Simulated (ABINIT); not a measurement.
# GdSe (Fm-3m) in ABINIT: further runs

The runs below take GdSe through relaxation of cell and atoms, single point, with PBE.

All numbers are computed with ABINIT 10.8.3 (patched build); they aren't measurements. Logs are shortened: lines on timing, memory, paths and dates and some standing lists are left out, and cuts for length are marked. The log counts tension as positive stress, the text compression.

## Step 1: The structure

The structure is cubic, space group Fm-3m (No. 225). The conventional cell has a = 5.771 Å, b = 5.771 Å, c = 5.771 Å, α = 90.00°, β = 90.00°, γ = 90.00°. Gd (site symmetry m-3m) has 6 Se at 2.89 Å as nearest neighbours. Se (site symmetry m-3m) has 6 Gd at 2.89 Å as nearest neighbours.

## Step 2: Relaxation of cell and atoms, PBE, collinear spin, ferromagnetic start

run.abi reads:

```
# Pseudopotentials
pp_dirpath "./"
pseudos "Gd.upf, Se.upf"

# Structure
acell 7.7114304058 7.7114304058 7.7114304058
rprim
     0.0000000000     0.7071067812     0.7071067812
     0.7071067812     0.0000000000     0.7071067812
     0.7071067812     0.7071067812     0.0000000000
ntypat 2
znucl 64 34
natom 2
typat 1 2
chkprim 0
chksymtnons 0
tolsym 1.0e-6
xred
            0.0            0.0            0.0
            1/2            1/2            1/2

# Plane-wave basis
ecut 43.0
ecutsm 0.5

# k points
kptopt 1
ngkpt 6 6 6
nshiftk 1
shiftk 0.0 0.0 0.0

# Exchange and correlation
ixc 11

# Bands and occupations
nband 23
occopt 3
tsmear 0.05 eV

# Spin
nsppol 2
spinat
     0.0000000000     0.0000000000     7.0000000000
     0.0000000000     0.0000000000     0.0000000000

# SCF cycle
nstep 80
tolvrs 1.0e-12

# Output
iomode 3
prteig 0
prtebands 0
prtwf 0
prtden 0

# Relaxation
ionmov 2
optcell 2
ntime 50
tolmxf 2.0e-5
dilatmx 1.08
```

Potentials or basis: PseudoDojo NC SR PBE v0.4 lanthanides 3+ (4f in core; v0.4.1 standard for the other elements).

The run is started by

```sh
$ abinit run.abi > log 2>&1
```

run.abo:

```text
.Version 10.8.3 of ABINIT
 Symmetries : space group Fm -3 m (#225); Bravais cF (face-center cubic)
================================================================================
 Values of the parameters that define the memory need of the present run
     intxc =       0    ionmov =       2      iscf =       7    lmnmax =       7
     lnmax =       7     mgfft =      50  mpssoang =       4    mqgrid =    3001
     natom =       2  nloc_mem =       1    nspden =       2   nspinor =       1
    nsppol =       2      nsym =      48    n1xccc =    2501    ntypat =       2
    occopt =       3   xclevel =       2
       mpw =        5510          nfft =      125000          nkpt =          16
================================================================================
================================================================================

--------------------------------------------------------------------------------
------------- Echo of variables that govern the present computation ------------
--------------------------------------------------------------------------------
 -outvars: echo values of preprocessed input variables --------
            acell      7.7114304058E+00  7.7114304058E+00  7.7114304058E+00 Bohr
              amu      1.57250000E+02  7.89600000E+01
          chkprim           0
      chksymtnons           0
          dilatmx      1.08000000E+00
             ecut      4.30000000E+01 Hartree
           ecutsm      5.00000000E-01 Hartree
           ionmov           2
              ixc          11
         kptrlatt        6    0    0      0    6    0      0    0    6
          kptrlen      4.62685824E+01
            natom           2
            nband          23
            ngfft          50      50      50
             nkpt          16
           nspden           2
           nsppol           2
            nstep          80
             nsym          48
            ntime          50
           ntypat           2
           occopt           3
          optcell           2
           prtden           0
        prtebands           0
           prteig           0
            prtwf           0
            rprim      0.0000000000E+00  7.0710678120E-01  7.0710678120E-01
                       7.0710678120E-01  0.0000000000E+00  7.0710678120E-01
                       7.0710678120E-01  7.0710678120E-01  0.0000000000E+00
          spgroup         225
           spinat      0.0000000000E+00  0.0000000000E+00  7.0000000000E+00
                       0.0000000000E+00  0.0000000000E+00  0.0000000000E+00
           tolmxf      2.00000000E-05
           tolsym      1.00000000E-06
           tolvrs      1.00000000E-12
           tsmear      1.83746611E-03 Hartree
            typat      1  2
           xangst      0.0000000000E+00  0.0000000000E+00  0.0000000000E+00
                       2.8854999981E+00  2.8854999981E+00  2.8854999981E+00
            xcart      0.0000000000E+00  0.0000000000E+00  0.0000000000E+00
                       5.4528047327E+00  5.4528047327E+00  5.4528047327E+00
             xred      0.0000000000E+00  0.0000000000E+00  0.0000000000E+00
                       5.0000000000E-01  5.0000000000E-01  5.0000000000E-01
            znucl       64.00000   34.00000

================================================================================

 chkinp: Checking input parameters for consistency.

================================================================================
== DATASET  1 ==================================================================

--- !DatasetInfo
iteration_state: {dtset: 1, }
dimensions: {natom: 2, nkpt: 16, mband: 23, nsppol: 2, nspinor: 1, nspden: 2, mpw: 5510, }
cutoff_energies: {ecut:  43.0, pawecutdg:  -1.0, }
electrons: {nelect:   2.70000000E+01, charge:   0.00000000E+00, occopt:   3.00000000E+00, tsmear:   1.83746611E-03, }
meta: {optdriver: 0, ionmov: 2, optcell: 2, iscf: 7, paral_kgb: 0, }
...

 Exchange-correlation functional for the present dataset will be:
  GGA: Perdew-Burke-Ernzerhof functional - ixc=11
  J.P.Perdew, K.Burke, M.Ernzerhof, PRL 77, 3865 (1996)

 Real(R)+Recip(G) space primitive vectors, cartesian coordinates (Bohr,Bohr^-1):
 R(1)=  0.0000000  5.4528047  5.4528047  G(1)= -0.0916959  0.0916959  0.0916959
 R(2)=  5.4528047  0.0000000  5.4528047  G(2)=  0.0916959 -0.0916959  0.0916959
 R(3)=  5.4528047  5.4528047  0.0000000  G(3)=  0.0916959  0.0916959 -0.0916959
 Unit cell volume ucvol=  3.2425735E+02 bohr^3
 Angles (23,13,12)=  6.00000000E+01  6.00000000E+01  6.00000000E+01 degrees

 getcut: wavevector=  0.0000  0.0000  0.0000  ngfft=  50  50  50
         ecut(hartree)=     50.155   => boxcut(ratio)=   2.03463

--- Pseudopotential description ------------------------------------------------
- pspini: atom type   1  psp file is ./Gd.upf
  64.00000  11.00000  180302                  znucl, zion, pspdat
12 -101130 3 -1 1776                          pspcod,pspxc,lmax,lloc,mmax
     nproj     2     2     2     1

- pspini: atom type   2  psp file is ./Se.upf
  34.00000  16.00000  171031                  znucl, zion, pspdat
12 -101130 2 -1 1214                          pspcod,pspxc,lmax,lloc,mmax
     nproj     2     2     2     0

   1.59055223E+03                                ecore*ucvol(ha*bohr**3)
--------------------------------------------------------------------------------

================================================================================

=== [ionmov= 2] Broyden-Fletcher-Goldfarb-Shanno method (forces)
================================================================================

--- Iteration: ( 1/50) Internal Cycle: (1/1)
--------------------------------------------------------------------------------

---SELF-CONSISTENT-FIELD CONVERGENCE--------------------------------------------
[... 414 lines left out ...]
 Difference of energy with previous step (new-old):
           Absolute (Ha)=-1.46431E-07
           Relative     =-8.98499E-10

 At Broyd/MD step   4, gradients are converged :
  max grad (force/stress) = 3.8384E-06 < tolmxf= 2.0000E-05 ha/bohr (free atoms)

================================================================================

 ----iterations are completed or convergence reached----

 Mean square residual over all n,k,spin=   11.956E-09; max=  31.461E-07
 reduced coordinates (array xred) for    2 atoms
      -0.000000000000     -0.000000000000      0.000000000000
       0.500000000000      0.500000000000      0.500000000000
 rms dE/dt=  0.0000E+00; max dE/dt=  0.0000E+00; dE/dt below (all hartree)
    1       0.000000000000      0.000000000000      0.000000000000
    2       0.000000000000      0.000000000000      0.000000000000

 cartesian coordinates (angstrom) at end:
    1     -0.00000000000000    -0.00000000000000    -0.00000000000000
    2      2.90876709254561     2.90876709254561     2.90876709254561

 cartesian forces (hartree/bohr) at end:
    1     -0.00000000000000    -0.00000000000000    -0.00000000000000
    2     -0.00000000000000    -0.00000000000000    -0.00000000000000
 frms,max,avg= 0.0000000E+00 0.0000000E+00   0.000E+00  0.000E+00  0.000E+00 h/b

 cartesian forces (eV/Angstrom) at end:
    1     -0.00000000000000    -0.00000000000000    -0.00000000000000
    2     -0.00000000000000    -0.00000000000000    -0.00000000000000
 frms,max,avg= 0.0000000E+00 0.0000000E+00   0.000E+00  0.000E+00  0.000E+00 e/A
 length scales=  7.773611164838  7.773611164838  7.773611164838 bohr
              =  4.113617872063  4.113617872063  4.113617872063 angstroms
 Fermi (or HOMO) energy (hartree) =   0.30546   Average Vxc (hartree)=  -0.39311
 Magnetization (Bohr magneton)=  1.08168230E-09
 Total spin up =  1.35000000E+01   Total spin down =  1.35000000E+01
 Eigenvalues (hartree) for nkpt=  16  k points, SPIN UP:
 kpt#   1, nband= 23, wtk=  0.00463, kpt=  0.0000  0.0000  0.0000 (reduced coord)
  -1.49779   -1.49779   -1.49716   -1.49716   -1.49716   -1.36282   -0.53892   -0.53892
  -0.53892   -0.24777    0.19566    0.19566    0.19566    0.29568    0.29568    0.29568
   0.32321    0.32549    0.32549    0.53239    0.76933    0.76933    0.76933
      occupation numbers for kpt#   1
   1.00000    1.00000    1.00000    1.00000    1.00000    1.00000    1.00000    1.00000
   1.00000    1.00000    1.00000    1.00000    1.00000    0.99513    0.99513    0.99513
   0.00006    0.00002    0.00002    0.00000    0.00000    0.00000    0.00000
 prteigrs : prtvol=0 or 1, do not print more k-points.

 Eigenvalues (hartree) for nkpt=  16  k points, SPIN DOWN:
 kpt#   1, nband= 23, wtk=  0.00463, kpt=  0.0000  0.0000  0.0000 (reduced coord)
  -1.49779   -1.49779   -1.49716   -1.49716   -1.49716   -1.36282   -0.53892   -0.53892
  -0.53892   -0.24777    0.19566    0.19566    0.19566    0.29568    0.29568    0.29568
   0.32321    0.32549    0.32549    0.53239    0.76933    0.76933    0.76933
      occupation numbers for kpt#   1
   1.00000    1.00000    1.00000    1.00000    1.00000    1.00000    1.00000    1.00000
   1.00000    1.00000    1.00000    1.00000    1.00000    0.99513    0.99513    0.99513
   0.00006    0.00002    0.00002    0.00000    0.00000    0.00000    0.00000
 prteigrs : prtvol=0 or 1, do not print more k-points.

--- !EnergyTerms
iteration_state     : {dtset: 1, itime: 4, icycle: 1, }
comment             : Components of total free energy in Hartree
kinetic             :  8.85207219773541E+01
hartree             :  4.09508725100931E+01
xc                  : -3.46099413811792E+01
Ewald energy        : -9.60599479223722E+01
psp_core            :  4.78844486848149E+00
local_psp           : -1.14928630637851E+02
non_local_psp       : -5.16342714249058E+01
internal            : -1.62972752010379E+02
'-kT*entropy'       : -1.15824934567147E-04
total_energy        : -1.62972867835314E+02
total_energy_eV     : -4.43471765428193E+03
band_energy         : -2.03629963048741E+01
...

 Cartesian components of stress tensor (hartree/bohr^3)
  sigma(1 1)= -3.83841157E-08  sigma(3 2)=  0.00000000E+00
  sigma(2 2)= -3.83841157E-08  sigma(3 1)=  0.00000000E+00
  sigma(3 3)= -3.83841157E-08  sigma(2 1)=  0.00000000E+00

-Cartesian components of stress tensor (GPa)         [Pressure=  1.1293E-03 GPa]
- sigma(1 1)= -1.12929967E-03  sigma(3 2)=  0.00000000E+00
- sigma(2 2)= -1.12929967E-03  sigma(3 1)=  0.00000000E+00
- sigma(3 3)= -1.12929967E-03  sigma(2 1)=  0.00000000E+00

== END DATASET(S) ==============================================================
================================================================================

 -outvars: echo values of variables after computation  --------
            acell      7.7736111648E+00  7.7736111648E+00  7.7736111648E+00 Bohr
           etotal     -1.6297286784E+02
            fcart     -0.0000000000E+00 -0.0000000000E+00 -0.0000000000E+00
                      -0.0000000000E+00 -0.0000000000E+00 -0.0000000000E+00
            rprim      0.0000000000E+00  7.0710678119E-01  7.0710678119E-01
                       7.0710678119E-01  0.0000000000E+00  7.0710678119E-01
                       7.0710678119E-01  7.0710678119E-01  0.0000000000E+00
           strten     -3.8384115686E-08 -3.8384115686E-08 -3.8384115685E-08
                       0.0000000000E+00  0.0000000000E+00  0.0000000000E+00
           xangst     -1.3151319247E-47 -1.0621908839E-31 -2.1243817677E-31
                       2.9087670925E+00  2.9087670925E+00  2.9087670925E+00
             xred     -5.4775314595E-32 -1.8258438198E-32  1.8258438198E-32
                       5.0000000000E-01  5.0000000000E-01  5.0000000000E-01
 Calculation completed.
```

It took 12 min on 1 thread of Arm Neoverse V1, shared host; peak memory 0.18 GiB.

Results:

| Quantity | Value |
| --- | --- |
| Free energy | -4434.7177 eV |
| Relaxed volume | 24.61 Å³/atom |
| Relaxed cell | a = 4.114 Å, b = 4.114 Å, c = 4.114 Å, α = 60.00°, β = 60.00°, γ = 60.00° |
| Space group after relaxing (to 0.05 Å) | Fm-3m (No. 225) |
| Energy gained by relaxing | 3.6 meV/atom |
| Ionic steps | 4 |
| Pressure after relaxing | 0.0 GPa |
| Band gap on the k mesh | none (metal or under the smearing width) |
| Net moment | 0.00 μB per cell |

The path:
```
step  energy change (eV)  largest force (eV/Å)  pressure (GPa)  volume (Å³)
   1              0.0000                0.0000            2.02        48.05
   2             -0.0033                0.0000            1.48        48.35
   3             -0.0072                0.0000            0.05        49.19
   4             -0.0072                0.0000            0.00        49.22
```

Final structure:
```
Gd Se
1.0
     0.00000    2.90877    2.90877
     2.90877    0.00000    2.90877
     2.90877    2.90877    0.00000
Gd Se
1 1
Direct
  0.00000 0.00000 0.00000
  0.50000 0.50000 0.50000
```

Caveat: spin-orbit coupling is left out, which moves the levels of the heavy elements; the 4f electrons are frozen in the core as for a trivalent ion, so they carry no moment and show no levels. 

## Step 3: Single point, PBE, collinear spin, ferromagnetic start (cell relaxed)

run.abi reads:

```
# Pseudopotentials
pp_dirpath "./"
pseudos "Gd.upf, Se.upf"

# Structure
acell 4.1136178685 4.1136178685 4.1136178685 Angstrom
rprim
     0.0000000000     0.7071067812     0.7071067812
     0.7071067812     0.0000000000     0.7071067812
     0.7071067812     0.7071067812     0.0000000000
ntypat 2
znucl 64 34
natom 2
typat 1 2
xcart
     0.0000000000     0.0000000000     0.0000000000
     5.4967731604     5.4967731604     5.4967731604
chkprim 0
chksymtnons 0
tolsym 1.0e-6

# Plane-wave basis
ecut 1170.089609 eV

# k points
kptopt 1
ngkpt 6 6 6
nshiftk 1
shiftk 0.0 0.0 0.0

# Exchange and correlation
ixc 11

# Bands and occupations
nband 23
occopt 3
tsmear 0.00183747

# Spin
nsppol 2
spinat
     0.0000000000     0.0000000000     7.0000000000
     0.0000000000     0.0000000000     0.0000000000

# SCF cycle
nstep 100
tolvrs 1.0e-10

# Output
iomode 3
prtwf 0
prtden 0
prteig 0
prtebands 0
enunit 1
```

Potentials or basis: PseudoDojo NC SR PBE v0.4 lanthanides 3+ (4f in core; v0.4.1 standard for the other elements).

The run is started by

```sh
$ abinit run.abi > log 2>&1
```

run.abo:

```text
.Version 10.8.3 of ABINIT
 Symmetries : space group Fm -3 m (#225); Bravais cF (face-center cubic)
================================================================================
 Values of the parameters that define the memory need of the present run
     intxc =       0    ionmov =       0      iscf =       7    lmnmax =       7
     lnmax =       7     mgfft =      48  mpssoang =       4    mqgrid =    3001
     natom =       2  nloc_mem =       1    nspden =       2   nspinor =       1
    nsppol =       2      nsym =      48    n1xccc =    2501    ntypat =       2
    occopt =       3   xclevel =       2
       mpw =        4500          nfft =      110592          nkpt =          16
================================================================================
================================================================================

--------------------------------------------------------------------------------
------------- Echo of variables that govern the present computation ------------
[... 222 lines left out ...]
- sigma(3 3)=  5.56380571E-03  sigma(2 1)=  0.00000000E+00

== END DATASET(S) ==============================================================
================================================================================

 -outvars: echo values of variables after computation  --------
            acell      7.7736111581E+00  7.7736111581E+00  7.7736111581E+00 Bohr
           etotal     -1.6297286853E+02
            fcart     -0.0000000000E+00 -0.0000000000E+00 -0.0000000000E+00
                      -0.0000000000E+00 -0.0000000000E+00 -0.0000000000E+00
            rprim      0.0000000000E+00  7.0710678120E-01  7.0710678120E-01
                       7.0710678120E-01  0.0000000000E+00  7.0710678120E-01
                       7.0710678120E-01  7.0710678120E-01  0.0000000000E+00
           strten      1.8910991244E-07  1.8910991244E-07  1.8910991244E-07
                       0.0000000000E+00  0.0000000000E+00  0.0000000000E+00
           xangst      0.0000000000E+00  0.0000000000E+00  0.0000000000E+00
                       2.9087670901E+00  2.9087670901E+00  2.9087670901E+00
             xred      0.0000000000E+00  0.0000000000E+00  0.0000000000E+00
                       5.0000000000E-01  5.0000000000E-01  5.0000000000E-01
 Calculation completed.
```

Wall time 2.8 min (1 thread of Arm Neoverse V1, shared host); peak memory 0.16 GiB.

Results:

| Property | Result |
| --- | --- |
| Free energy | -4434.7177 eV |
| Pressure | 0.0 GPa |
| Band gap on the k mesh | none (metal or under the smearing width) |
| Net moment | 0.00 μB per cell |
| Valence electrons inside the program's atomic spheres | Gd 7.16; Se 13.28 |

Levels at points of the mesh, in eV from the Fermi level:
Spin up:
```csv
k point,band 11,band 12,band 13,band 14,band 15,band 16,band 17,band 18
"(0.00, 0.00, 0.00)",-2.99,-2.99,-2.99,-0.27,-0.27,-0.27,0.48,0.54
"(0.50, 0.00, 0.00)",-6.76,-4.92,-4.92,1.92,2.35,2.35,2.37,5.87
"(0.50, 0.50, 0.00)",-5.12,-3.73,-3.73,-2.20,1.71,2.40,3.34,3.34
```
Spin down:
```
           k point  band 11  band 12  band 13  band 14  band 15  band 16  band 17  band 18
(0.00, 0.00, 0.00)    -2.99    -2.99    -2.99    -0.27    -0.27    -0.27     0.48     0.54
(0.50, 0.00, 0.00)    -6.76    -4.92    -4.92     1.92     2.35     2.35     2.37     5.87
(0.50, 0.50, 0.00)    -5.12    -3.73    -3.73    -2.20     1.71     2.40     3.34     3.34
```

Caveat: spin-orbit coupling is left out, which moves the levels of the heavy elements; the 4f electrons are frozen in the core as for a trivalent ion, so they carry no moment and show no levels.
